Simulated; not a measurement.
# LiSi3Ni: what a guessed cell relaxes into

The task: take a trial cell of LiSi3Ni to zero force and stress.

Method: DFT PBE, scalar-relativistic, plane waves, PAW.

## 1. The system as given

Symmetry: Pm-3m, No. 221, cubic system. Conventional cell: a = 3.798 Å, b = 3.798 Å, c = 3.798 Å, α = 90.00°, β = 90.00°, γ = 90.00°. Li (site symmetry m-3m) is surrounded by 12 Si at 2.69 Å. Around Si (site symmetry 4/mmm) lie 2 Ni at 1.90 Å and 4 Li at 2.69 Å and 8 Si at 2.69 Å. Ni (site symmetry m-3m) is surrounded by 6 Si at 1.90 Å.

As a file:

```
CELL_PARAMETERS angstrom
3.79778 0.00000 0.00000
0.00000 3.79778 0.00000
0.00000 0.00000 3.79778
ATOMIC_POSITIONS crystal
Li 0.50000 0.50000 0.50000
Si 0.50000 0.00000 0.00000
Si 0.00000 0.50000 0.00000
Si 0.00000 0.00000 0.50000
Ni 0.00000 0.00000 0.00000
```

Recipe of the guess: species swapped into a database cell of CaH3Pd (Pm-3m, No. 221), with Li on the Ca sites, Si on the H sites and Ni on the Pd sites. The dimensions are guesses.

## 2. A first look at the guess

input.yaml reads:

```yaml
crystal:
  lattice:
    - [3.79778346, 0.0, 0.0]
    - [0.0, 3.79778346, 0.0]
    - [0.0, 0.0, 3.79778346]
  atoms:
    - { symbol: Li, position: [0.5, 0.5, 0.5] }
    - { symbol: Si, position: [0.5, 0.0, 0.0] }
    - { symbol: Si, position: [0.0, 0.5, 0.0] }
    - { symbol: Si, position: [0.0, 0.0, 0.5] }
    - { symbol: Ni, position: [0.0, 0.0, 0.0], spin: 2.0 }
basis:
  ecutwfc: 420
kpoints:
  mp_grid: { grid: [4, 4, 4] }
hamiltonian:
  xc: pbe
scf:
  occupations: { method: gaussian, width: 0.1 }
  lower_state_search: "off"
output:
  forces: true
  stress: true
  eigenvalues: true
  populations: true
magnetization:
  spin_polarized: true
```

Run with:

```bash
$ dft run input.yaml --threads 1 --pin off --max-ram 2048MiB --backend cpu --events-out ev --progress --plain --runs-dir out
```

The log of the run, cut to the lines that bear on the results:

```text
Warning: RAYON_NUM_THREADS=1 ignored (pool sized by the plan → 1); use --threads N
[...]
Pseudopotentials: kind: paw
Pseudopotential: Li, paw, valence charge 3, recommended cutoff 420 eV (normal), Li.paw
Pseudopotential: Si, paw, valence charge 4, recommended cutoff 420 eV (normal), Si.paw
Pseudopotential: Ni, paw, valence charge 18, recommended cutoff 420 eV (normal), Ni.paw
Functional definition: PBE
[...]
Crystal: 5 atoms, lattice volume = 54.776 Å³
Basis set: ecut = 420 eV, 1045 PW (Γ), exchange–correlation on 54×54×54 points (8 copies of the dense FFT grid, shifted against one another)
Bands: 23, of which v1, the nominal top of the filled ones, is band 17 counted from 1 (16 counted from 0)
Symmetry: 48 space group operations
Space group: Pm-3m (ITA 221), of the structure as read, at distance tolerance 3.8e-5 Å
Magnetic group: BNS 221.92 (UNI 1594), of the structure as read, at distance tolerance 3.8e-5 Å
k-points: 10 of 64
[...]
Starting moments: Σ|m| = 2 μB on 1 of 5 sites
[...]
SCF iter   1: F=—  HF=-7944.486728 eV  |F-HF|=—  |Δ(HF+E_count)|=         —  Δρ=1.26e-1 (↑8.93e-2 ↓1.26e-1)  dr2=3.31e0  dr2_m=5.48e0  M=0.354 μB ∫|m|=0.461 μB  β_m=0.30  ethr=3.10e-3  ⟨swp⟩=6.2  Hψ=2315  notcnv=0
[...]
spin=Collinear: Kerker preconditioning applied to the charge; magnetization (m = ρ↑ − ρ↓) channel mixes plain (no charge-response kernel on spin).
[...]
WARN: the starting moments were not kept: the SCF closed with an absolute magnetisation of 5.5e-6 μB, where they sum to 2 μB in size (1 site). That is at most 0.1 of that sum. Measured as dr2_m measures the in/out step, that magnetisation stands 8.0e-12 eV from none, at or under the [...]
SCF converged after 12 iterations
Magnetization: -0.0000 μB (16.5000 up, 16.5000 down)
Absolute magnetization: 0.0000 μB (∫|ρ↑−ρ↓|, with the PAW one-centre terms)
Spin contamination: 0.0000 ħ² per cell (⟨S²⟩ above its minimum at these occupations)
Per-site moments (μB) at R_I (Å): [(-6.790431146125296e-8, 1.1077433556931953), (-3.8192939339125865e-7, 0.7832928386250001), (-3.819293935247516e-7, 0.7832928386250001), (-3.819293935192225e-7, 0.7832928386250001), (-1.3185797957049053e-6, 0.7832928386250001)]
Free energy (F): -7944.150627 eV
[...]
E sigma→0 (E₀):  -7944.145310 eV
Entropy (-TS):   -0.010634 eV (-2.127 meV/atom)
Fermi energy:    14.115575 eV
[...]
--- Forces (eV/Å), atoms counted from 1 ---
  atom   1  Li     0.00000000     0.00000000     0.00000000
  atom   2  Si    -0.00000000    -0.00000000     0.00000000
  atom   3  Si    -0.00000000    -0.00000000    -0.00000000
  atom   4  Si    -0.00000000     0.00000000    -0.00000000
  atom   5  Ni     0.00000000     0.00000000     0.00000000
[...]
--- Stress (GPa, compression-positive) ---
       90.263960       0.000000       0.000000
       -0.000000      90.263960      -0.000000
        0.000000       0.000000      90.263960
  P = ⅓ Tr σ = 90.2640 GPa (902.640 kbar)
--- Band table (eV; the first three rows and the last of 20) ---
[... band rows left out ...]
[...]
--- Löwdin populations: 5 sites ---
  site symbol       q [e]    m [muB]
     0     Li      2.3478     0.0000
     1     Si      4.1342    -0.0000
     2     Si      4.1342    -0.0000
     3     Si      4.1342    -0.0000
     4     Ni     17.6515    -0.0000
  spilling = 0.018125 (of n_electrons = 33.000000)
```

It took 1.7 s on 1 thread of Intel Xeon 6975P-C (Granite Rapids), shared host; peak memory 0.35 GiB.

Per atom:

```csv
atom,Löwdin electrons
Li1,2.35
Si2,4.13
Si3,4.13
Si4,4.13
Ni5,17.65
```

The Löwdin counts miss 0.60 of the 33 electrons, which the atomic orbitals do not span, so they are no charges.

The probe gives pressure 90.3 GPa, largest force 0.00 eV/Å, gap on this mesh none (metal). A cheap, loose relaxation comes first.

## 3. Coarse relaxation

input.yaml, as its differences from that of step 2:

```diff
@@ -27 +27,6 @@
   spin_polarized: true
+relax:
+  adjacent_minimum: "off"
+  f_tol: 0.04
+  max_steps: 70
+  cell: { stress_tol: 0.4 }
```

Run with:

```bash
$ dft run input.yaml --threads 1 --pin off --max-ram 2048MiB --backend cpu --events-out ev --progress --plain --runs-dir out
```

The log of the run:

```text
Warning: RAYON_NUM_THREADS=1 ignored (pool sized by the plan → 1); use --threads N
Engine: dft, x86_64-unknown-linux-gnu
Pseudopotentials: kind: paw
Pseudopotential: Li, paw, valence charge 3, recommended cutoff 420 eV (normal), Li.paw
Pseudopotential: Si, paw, valence charge 4, recommended cutoff 420 eV (normal), Si.paw
Pseudopotential: Ni, paw, valence charge 18, recommended cutoff 420 eV (normal), Ni.paw
Functional definition: PBE
  parameter kappa = 0.804
  parameter beta = 0.06672455060314922
  exchange = pbe_x(kappa = kappa, mu = beta*pi^2/3)
  correlation = pbe_c(beta = beta)
Crystal: 5 atoms, lattice volume = 54.776 Å³
Basis set: ecut = 420 eV, 1045 PW (Γ), exchange–correlation on 54×54×54 points (8 copies of the dense FFT grid, shifted against one another)
Bands: 23, of which v1, the nominal top of the filled ones, is band 17 counted from 1 (16 counted from 0)
Symmetry: 48 space group operations
Space group: Pm-3m (ITA 221), of the structure as read, at distance tolerance 3.8e-5 Å
Magnetic group: BNS 221.92 (UNI 1594), of the structure as read, at distance tolerance 3.8e-5 Å
k-points: 10 of 64
Non-local potential: Li, projectors of the file, l = 0: 3, l = 1: 2, l = 2: 1
Non-local potential: Si, projectors of the file, l = 0: 2, l = 1: 2, l = 2: 2
Non-local potential: Ni, projectors of the file, l = 0: 3, l = 1: 2, l = 2: 3, l = 3: 1
PAW form: soft (Blöchl's): semilocal exchange-correlation on the pseudo side does not see the compensation charge
PAW one-centre angular grid: Li, 110 points (default); XC on 64 Gauss nodes
PAW one-centre angular grid: Si, 110 points (default); XC on 64 Gauss nodes
PAW one-centre angular grid: Ni, 590 points (default); XC on 64 Gauss nodes
Initial density: superposition of atomic densities (chi_scale 0.1, normalization cell, long waves kept (reshape's long-wave potential 0.00 eV rms))
Starting moments: Σ|m| = 2 μB on 1 of 5 sites
Initial wavefunctions: pseudopotential atomic-orbital guess
Functional: x = pbe(κ = 0.804, μ = 0.2195149727645171), c = pbe(β = 0.06672455060314922)
SCF iter   1: F=—  HF=-7944.486728 eV  |F-HF|=—  |Δ(HF+E_count)|=         —  Δρ=1.26e-1 (↑8.93e-2 ↓1.26e-1)  dr2=3.31e0  dr2_m=5.48e0  M=0.354 μB ∫|m|=0.461 μB  β_m=0.30  ethr=3.10e-3  ⟨swp⟩=6.2  Hψ=2315  notcnv=0
preconditioner: auto → Kerker (q_TF=auto, 2.507 Å⁻¹)  [metal: Δε(μ)=0.071 eV  Ē_g=10.641 eV  σ=0.100 eV  W_gap=0.38  n_scr=18 (ndim 8)  ℏωp=24.1 eV  f_vac=0.000  D(μ)=2.68/eV (n_scr^D=26)]
spin=Collinear: Kerker preconditioning applied to the charge; magnetization (m = ρ↑ − ρ↓) channel mixes plain (no charge-response kernel on spin).
SCF iter   2: F=—  HF=-7943.971064 eV  |F-HF|=—  |Δ(HF+E_count)|=   5.16e-1  Δρ=1.07e-1 (↑1.07e-1 ↓1.00e-1)  dr2=1.29e0  dr2_m=5.16e0  M=0.415 μB ∫|m|=0.548 μB  β_m=0.30  ethr=3.10e-3  ⟨swp⟩=2.7  Hψ=881  notcnv=0  defer=24
Mixer restart at iter 2: flushing history
spin-set hold released at iteration 2 (the charge has settled, or the pull on large starting moments outlasts its swing): the magnetisation degrees of freedom join the quasi-Newton model from the next iteration; the mixer history was flushed
SCF iter   3: F=—  HF=-7944.073930 eV  |F-HF|=—  |Δ(HF+E_count)|=   1.03e-1  Δρ=8.14e-2 (↑7.70e-2 ↓8.14e-2)  dr2=9.19e-1  dr2_m=3.02e0  M=0.318 μB ∫|m|=0.433 μB  β_m=0.65  ethr=3.10e-3  ⟨swp⟩=1.8  Hψ=479  notcnv=0  defer=24
SCF iter   4: F=—  HF=-7944.474984 eV  |F-HF|=—  |Δ(HF+E_count)|=   4.01e-1  Δρ=4.38e-2 (↑4.38e-2 ↓4.15e-2)  dr2=2.36e0  dr2_m=1.65e-3  M=0.074 μB ∫|m|=0.095 μB  β_m=0.44  ethr=2.78e-3  ⟨swp⟩=3.2  Hψ=897  notcnv=0  defer=25
SCF iter   5: F=—  HF=-7944.147675 eV  |F-HF|=—  |Δ(HF+E_count)|=   3.27e-1  Δρ=3.05e-3 (↑3.05e-3 ↓2.23e-3)  dr2=1.33e-2  dr2_m=1.70e-3  M=0.026 μB ∫|m|=0.061 μB  β_m=0.69  ethr=2.78e-3  ⟨swp⟩=2.0  Hψ=868  notcnv=0  defer=25
SCF iter   6: F=—  HF=-7944.150208 eV  |F-HF|=—  |Δ(HF+E_count)|=   2.53e-3  Δρ=1.66e-3 (↑1.66e-3 ↓9.48e-4)  dr2=3.18e-3  dr2_m=4.14e-4  M=0.019 μB ∫|m|=0.035 μB  β_m=0.84  ethr=4.02e-5  ⟨swp⟩=2.1  Hψ=682  notcnv=0  defer=25
SCF iter   7: F=—  HF=-7944.151455 eV  |F-HF|=—  |Δ(HF+E_count)|=   1.25e-3  Δρ=1.82e-3 (↑1.82e-3 ↓1.57e-3)  dr2=4.01e-3  dr2_m=1.53e-5  M=0.006 μB ∫|m|=0.008 μB  β_m=0.87  ethr=9.65e-6  ⟨swp⟩=2.0  Hψ=653  notcnv=0  defer=25
SCF iter   8: F=—  HF=-7944.150788 eV  |F-HF|=—  |Δ(HF+E_count)|=   6.66e-4  Δρ=2.50e-4 (↑2.22e-4 ↓2.50e-4)  dr2=9.97e-5  dr2_m=4.28e-7  M=0.001 μB ∫|m|=0.002 μB  β_m=0.94  ethr=9.65e-6  ⟨swp⟩=2.0  Hψ=610  notcnv=0  defer=25
SCF iter   9: F=—  HF=-7944.150629 eV  |F-HF|=—  |Δ(HF+E_count)|=   1.59e-4  Δρ=8.62e-5 (↑7.80e-5 ↓8.62e-5)  dr2=1.41e-5  dr2_m=4.57e-8  M=0.000 μB ∫|m|=0.000 μB  β_m=0.94  ethr=3.02e-7  ⟨swp⟩=2.3  Hψ=644  notcnv=0  defer=25
SCF iter  10: F=—  HF=-7944.150627 eV  |F-HF|=—  |Δ(HF+E_count)|=   2.18e-6  Δρ=1.62e-5 (↑1.62e-5 ↓1.15e-5)  dr2=4.63e-7  dr2_m=9.82e-9  M=0.000 μB ∫|m|=0.000 μB  β_m=0.97  ethr=4.27e-8  ⟨swp⟩=2.1  Hψ=575  notcnv=0  defer=25
iter 11 did not close the SCF: its close was put off for a magnetic moment that had not settled (scf_convergence_deferred on its scf_iter line)
SCF iter  11: F=-7944.150627 eV  HF=-7944.150627 eV  |F-HF|=1.16e-10  |Δ(HF+E_count)|=   4.78e-8  Δρ=1.74e-6 (↑1.74e-6 ↓1.21e-6)  dr2=1.76e-9  dr2_m=6.22e-10  M=-0.000 μB ∫|m|=0.000 μB  β_m=0.99  ethr=3.03e-10  ⟨swp⟩=9.2  Hψ=2130  notcnv=0
iter 12 did not close the SCF: its close was put off until two iterations running show no level that it waits for move by more than its bar (scf_convergence_deferred on its scf_iter line)
SCF iter  12: F=-7944.150627 eV  HF=-7944.150627 eV  |F-HF|=1.75e-10  |Δ(HF+E_count)|=  8.00e-11  Δρ=4.25e-7 (↑2.68e-7 ↓4.25e-7)  dr2=2.06e-10  dr2_m=7.81e-12  M=-0.000 μB ∫|m|=0.000 μB  β_m=0.99  ethr=5.34e-12  ⟨swp⟩=1.0  Hψ=1241  notcnv=0
SCF iter  13: F=-7944.150627 eV  HF=-7944.150627 eV  |F-HF|=0.00e0  |Δ(HF+E_count)|=  1.18e-11  Δρ=4.67e-8 (↑3.69e-8 ↓4.67e-8)  dr2=2.45e-12  dr2_m=3.05e-13  M=-0.000 μB ∫|m|=0.000 μB  ethr=1.00e-12  ⟨swp⟩=1.0  Hψ=1179  notcnv=0
WARN: the starting moments were not kept: the SCF closed with an absolute magnetisation of 1.3e-6 μB, where they sum to 2 μB in size (1 site). That is at most 0.1 of that sum. Measured as dr2_m measures the in/out step, that magnetisation stands 3.1e-13 eV from none, at or under the dr2_threshold of 1.0e-7 eV: it is no larger than a step whose dr2_m would equal this threshold. The system may hold no moment; this SCF shows only that its start led to no more than that. To try another start: raise the starting moments (crystal.atoms[].spin, magnetization.per_species, magnetization.initial_magnetization, or on a non-collinear deck that types none of these the spinor_matrix: blocks that start its atoms; where the total moment is fixed, keep their sum and leave initial_magnetization as it is; typed ones take the place of any that the run laid by itself, positive ones on a crystal's lanthanoids without a Hubbard term where scf.initial_density.shell_occupations: [] is typed) or, if the notice of its spin-set hold's release reads "site moments contracting" or "site moments show no strong build", lengthen the hold (scf.mixing.spin_hold: { on: { confirm: 4 } }). Each may lead to a state that holds a moment. A second SCF, from the converged charge density, with the starting moments and any scf.initial_density.shell_occupations laid on it anew, would have followed, and was not run: the deck does not ask for one (magnetization.retry_lost_moments is false, the default). To let it run, set magnetization.retry_lost_moments: true and run the deck again, where that key's refused combinations let it; where memory then withholds it, that run's warning says so.
SCF 1 converged in 13 iterations: F = -7944.150627 eV  dr2 = 2.45e-12
relax step   1: F+E_penalty+E_count = -7944.15062715 eV  Δ(F+E_penalty+E_count) = +0.000e0 eV  max|allowed force component| = 6.682e-30 eV/Å  Δτ_max = 0.0000 Å  P = +90.264 GPa  Ω = 54.776 Å³  (13 SCF iters, dr2 threshold 1.00e-7 eV, accepted)
[... from here on, the SCF cycles and remarks between the steps are left out ...]
relax step   2: F+E_penalty+E_count = -7947.63893573 eV  Δ(F+E_penalty+E_count) = -3.488e0 eV  max|allowed force component| = 3.652e-30 eV/Å  Δτ_max = 0.0000 Å  P = +46.989 GPa  Ω = 63.184 Å³  energy of the carried Pulay correction = -3.794e-3 eV  (10 SCF iters, dr2 threshold 5.00e-7 eV, accepted)
relax step   3: F+E_penalty+E_count = -7949.49571119 eV  Δ(F+E_penalty+E_count) = -1.857e0 eV  max|allowed force component| = 1.239e-30 eV/Å  Δτ_max = 0.0000 Å  P = +20.046 GPa  Ω = 72.411 Å³  energy of the carried Pulay correction = -7.386e-3 eV  (11 SCF iters, dr2 threshold 5.00e-7 eV, accepted)
relax step   4: F+E_penalty+E_count = -7950.12854114 eV  Δ(F+E_penalty+E_count) = -6.328e-1 eV  max|allowed force component| = 6.341e-31 eV/Å  Δτ_max = 0.0000 Å  P = +4.188 GPa  Ω = 81.206 Å³  energy of the carried Pulay correction = -1.036e-2 eV  (9 SCF iters, dr2 threshold 5.00e-7 eV, accepted)
relax step   5: F+E_penalty+E_count = -7950.16597812 eV  Δ(F+E_penalty+E_count) = -3.744e-2 eV  max|allowed force component| = 2.284e-31 eV/Å  Δτ_max = 0.0000 Å  P = +0.445 GPa  Ω = 83.894 Å³  energy of the carried Pulay correction = -1.120e-2 eV  (8 SCF iters, dr2 threshold 5.00e-7 eV, accepted)
relax step   6: F+E_penalty+E_count = -7950.16634729 eV  Δ(F+E_penalty+E_count) = -3.692e-4 eV  max|allowed force component| = 1.473e-30 eV/Å  Δτ_max = 0.0000 Å  P = +0.000 GPa  Ω = 84.235 Å³  energy of the carried Pulay correction = -1.131e-2 eV  (6 SCF iters, dr2 threshold 4.96e-7 eV, accepted)
relax step   7: F+E_penalty+E_count = -7950.35093842 eV  Δ(F+E_penalty+E_count) = -1.846e-1 eV  max|allowed force component| = 1.801e-30 eV/Å  Δτ_max = 0.0000 Å  P = +3.212 GPa  Ω = 84.235 Å³  stress off target by 3.21e0 GPa  SCF on the basis re-selected at this cell (its energy is not comparable with the rows above)  (8 SCF iters)
relax step   8: F+E_penalty+E_count = -7950.38195576 eV  Δ(F+E_penalty+E_count) = -3.102e-2 eV  max|allowed force component| = 4.339e-30 eV/Å  Δτ_max = 0.0000 Å  P = +0.782 GPa  Ω = 86.805 Å³  energy of the carried Pulay correction = -4.775e-4 eV  (8 SCF iters, dr2 threshold 5.00e-7 eV, accepted)
relax step   9: F+E_penalty+E_count = -7950.38397875 eV  Δ(F+E_penalty+E_count) = -2.023e-3 eV  max|allowed force component| = 1.535e-30 eV/Å  Δτ_max = 0.0000 Å  P = +0.018 GPa  Ω = 87.708 Å³  energy of the carried Pulay correction = -6.913e-4 eV  (6 SCF iters, dr2 threshold 5.00e-7 eV, accepted)
relax step  10: F+E_penalty+E_count = -7950.38453867 eV  Δ(F+E_penalty+E_count) = -5.599e-4 eV  max|allowed force component| = 1.650e-30 eV/Å  Δτ_max = 0.0000 Å  P = +0.010 GPa  Ω = 87.708 Å³  stress off target by 1.05e-2 GPa  SCF on the basis re-selected at this cell (its energy is not comparable with the rows above)  (6 SCF iters)
basis re-selected at this cell: Δ(F+E_penalty+E_count) = -5.599e-4 eV, ΔP = -0.008 GPa vs the last step (what re-selecting the basis moved, of the pressure what is left beyond the Pulay correction that the steps carried, after the strain that the cell walked since its last selection, with what the two solves' SCF thresholds leave and, on support functions, any second-order correction that the steps lacked; it is no measure of the basis error at this ecutwfc). This SCF's stress stands 1.05e-2 GPa from its target on what of the cell is left free (relax.cell.stress_tol is 4.00e-1 GPa) and its largest allowed force component is 1.65e-30 eV/Å (relax.f_tol is 4.00e-2 eV/Å): within both
SCF converged after 6 iterations
Magnetization: 0.0000 μB (16.5000 up, 16.5000 down)
Absolute magnetization: 0.0000 μB (∫|ρ↑−ρ↓|, with the PAW one-centre terms)
Spin contamination: 0.0000 ħ² per cell (⟨S²⟩ above its minimum at these occupations)
Per-site moments (μB) at R_I (Å): [(4.1068766790362605e-8, 1.2959511581185281), (5.235753689811401e-8, 0.916375851992171), (5.235753680016723e-8, 0.916375851992171), (5.235753698378975e-8, 0.916375851992171), (-4.861774357936643e-8, 0.916375851992171)]
Free energy (F): -7950.384539 eV
Harris-Foulkes:  -7950.384539 eV  (|F-HF|=2.74e-10)
Internal energy: -7950.369330 eV  (E = F + TS)
E sigma→0 (E₀):  -7950.376934 eV
Entropy (-TS):   -0.015208 eV (-3.042 meV/atom)
Fermi energy:    7.435247 eV
--- Per-component energies (eV) ---
  E_band       = -545.781732
  E_kinetic    = 422.223037
  E_local      = -6131.395278  (includes V_loc(G=0)·N_el)
  E_nonlocal   = 678.814680
  E_hartree    = 2645.399120
  E_xc         = -260.433459
  E_vxc        = -262.363845  (∫ρ·V_xc dr)
  E_paw        = -3187.138405  (= ΣΔE_a)
  E_vpaw       = -543.858389  (= ΣTr[D̂ρ^β])
  E_aug_tail   = 0.000532  (compensation charges beyond the density's cutoff)
  E_ewald      = -2117.839557
  E_smearing   = -0.015208  (= −TS)
  E_closure    = 0.000000  (closes the sum)
  Σ components = -7950.384539   (vs F -7950.384539, Δ=0.00e0)
--- Forces (eV/Å), atoms counted from 1 ---
  atom   1  Li     0.00000000    -0.00000000    -0.00000000
  atom   2  Si     0.00000000     0.00000000     0.00000000
  atom   3  Si    -0.00000000    -0.00000000    -0.00000000
  atom   4  Si     0.00000000     0.00000000    -0.00000000
  atom   5  Ni     0.00000000    -0.00000000     0.00000000
  max |Σ_I F_I| component: 4.90e-30 eV/Å
--- Stress (GPa, compression-positive) ---
        0.010486       0.000000       0.000000
        0.000000       0.010486      -0.000000
        0.000000      -0.000000       0.010486
  P = ⅓ Tr σ = 0.0105 GPa (0.105 kbar)
--- Band table (eV; the first three rows and the last of 20) ---
  k-point 0 ↑: bands = ["-96.7332", "-57.1552", "-57.1552", "-57.1552", "-39.4839", "-3.9960", "0.8093", "0.8093", "3.4722", "3.4722", "3.4722", "4.2327", "4.2327", "4.2327", "6.1272", "6.1272", "7.8066", "9.2992", "9.2992", "9.2992", "10.3470", "10.3470", "10.3470"]
  k-point 1 ↑: bands = ["-96.7332", "-57.1555", "-57.1552", "-57.1552", "-39.4838", "-3.6207", "-0.1094", "0.9099", "3.1019", "3.6000", "3.6000", "4.2434", "4.2803", "4.2803", "6.2228", "6.8673", "8.1409", "8.5871", "8.5871", "8.8221", "9.6921", "10.1279", "10.1279"]
  k-point 2 ↑: bands = ["-96.7331", "-57.1558", "-57.1552", "-57.1552", "-39.4838", "-2.9922", "-1.2368", "1.0181", "3.1015", "3.7157", "3.7157", "4.2542", "4.3848", "4.3848", "6.4641", "7.1710", "7.4736", "7.6806", "7.8062", "7.8062", "10.3739", "10.3739", "13.1156"]
  k-point 9 ↓: bands = ["-96.7328", "-57.1558", "-57.1558", "-57.1558", "-39.4837", "-0.1274", "-0.1274", "-0.1274", "0.6042", "2.4758", "2.4758", "2.4758", "3.3748", "3.3748", "5.9766", "5.9766", "5.9766", "8.2852", "12.6471", "12.6471", "12.6471", "14.0765", "14.0765"]
--- Relaxed structure (8 steps of the walk, 8 accepted, 2 SCFs on fresh bases) ---
  F+E_penalty+E_count = -7950.38453867 eV   max|allowed force component| = 1.650e-30 eV/Å   (the final SCF, on the basis selected at the relaxed cell)
  cell:  # Å, volume = 87.7080 Å³
    - [4.443034433901435, 1.3561756691726786e-33, 2.5197583439066337e-33]
    - [1.3561756691726786e-33, 4.443034433901435, -2.5679065925163143e-34]
    - [1.6209910365259237e-33, 0.0, 4.443034433901435]
  atoms:
    - { symbol: Li, position: [0.5, 0.5, 0.5] }
    - { symbol: Si, position: [0.5, 7.527554667975064e-37, 1.320623626002139e-38] }
    - { symbol: Si, position: [-1.9941416751636746e-36, 0.5, -5.282494503688893e-38] }
    - { symbol: Si, position: [3.1694967024049196e-37, -2.377122526693387e-37, 0.5] }
    - { symbol: Ni, position: [4.741038817142096e-36, 6.206931041878514e-37, 5.4145568663777926e-37] }
--- Löwdin populations: 5 sites ---
  site symbol       q [e]    m [muB]
     0     Li      2.3509     0.0000
     1     Si      4.2543     0.0000
     2     Si      4.2543     0.0000
     3     Si      4.2543     0.0000
     4     Ni     17.5030    -0.0000
  spilling = 0.011614 (of n_electrons = 33.000000)
```

It took 15 s on 1 thread of Intel Xeon 6975P-C (Granite Rapids), shared host; peak memory 0.39 GiB.

The steps of the relaxation:

| step | energy from step 1 (eV/cell) | largest force component (eV/Å) | pressure (GPa) | volume (Å³) |
| --- | --- | --- | --- | --- |
| 1 | 0.0000 | 0.0000 | 90.26 | 54.78 |
| 2 | -3.4883 | 0.0000 | 46.99 | 63.18 |
| 3 | -5.3451 | 0.0000 | 20.05 | 72.41 |
| 4 | -5.9779 | 0.0000 | 4.19 | 81.21 |
| 5 | -6.0154 | 0.0000 | 0.45 | 83.89 |
| 6 | -6.0157 | 0.0000 | 0.00 | 84.24 |
| 7 | -6.2003 | 0.0000 | 3.21 | 84.24 |
| 8 | -6.2313 | 0.0000 | 0.78 | 86.80 |
| 9 | -6.2334 | 0.0000 | 0.02 | 87.71 |
| 10 | -6.2339 | 0.0000 | 0.01 | 87.71 |

Step 1 is the start. Steps 7, 10 each repeat the geometry before them on a plane-wave basis chosen anew, so the energy can jump there without any move.

|  | before | after | change |
| --- | --- | --- | --- |
| a (Å) | 3.798 | 4.443 | +17.0 % |
| b (Å) | 3.798 | 4.443 | +17.0 % |
| c (Å) | 3.798 | 4.443 | +17.0 % |
| volume (Å³/atom) | 10.96 | 17.54 | +60.1 % |
| shortest distance (Å) | 1.899 | 2.222 | +17.0 % |
| space group (0.01 Å) | Pm-3m | Pm-3m | same |

Forces and stress were held to the start's 48 operations: a distortion of lower symmetry was not tested.

Per atom:

```csv
atom,Löwdin electrons
Li1,2.35
Si2,4.25
Si3,4.25
Si4,4.25
Ni5,17.50
```

The Löwdin counts miss 0.38 of the 33 electrons, which the atomic orbitals do not span, so they are no charges.

(Part 1 of 2 ends here.)
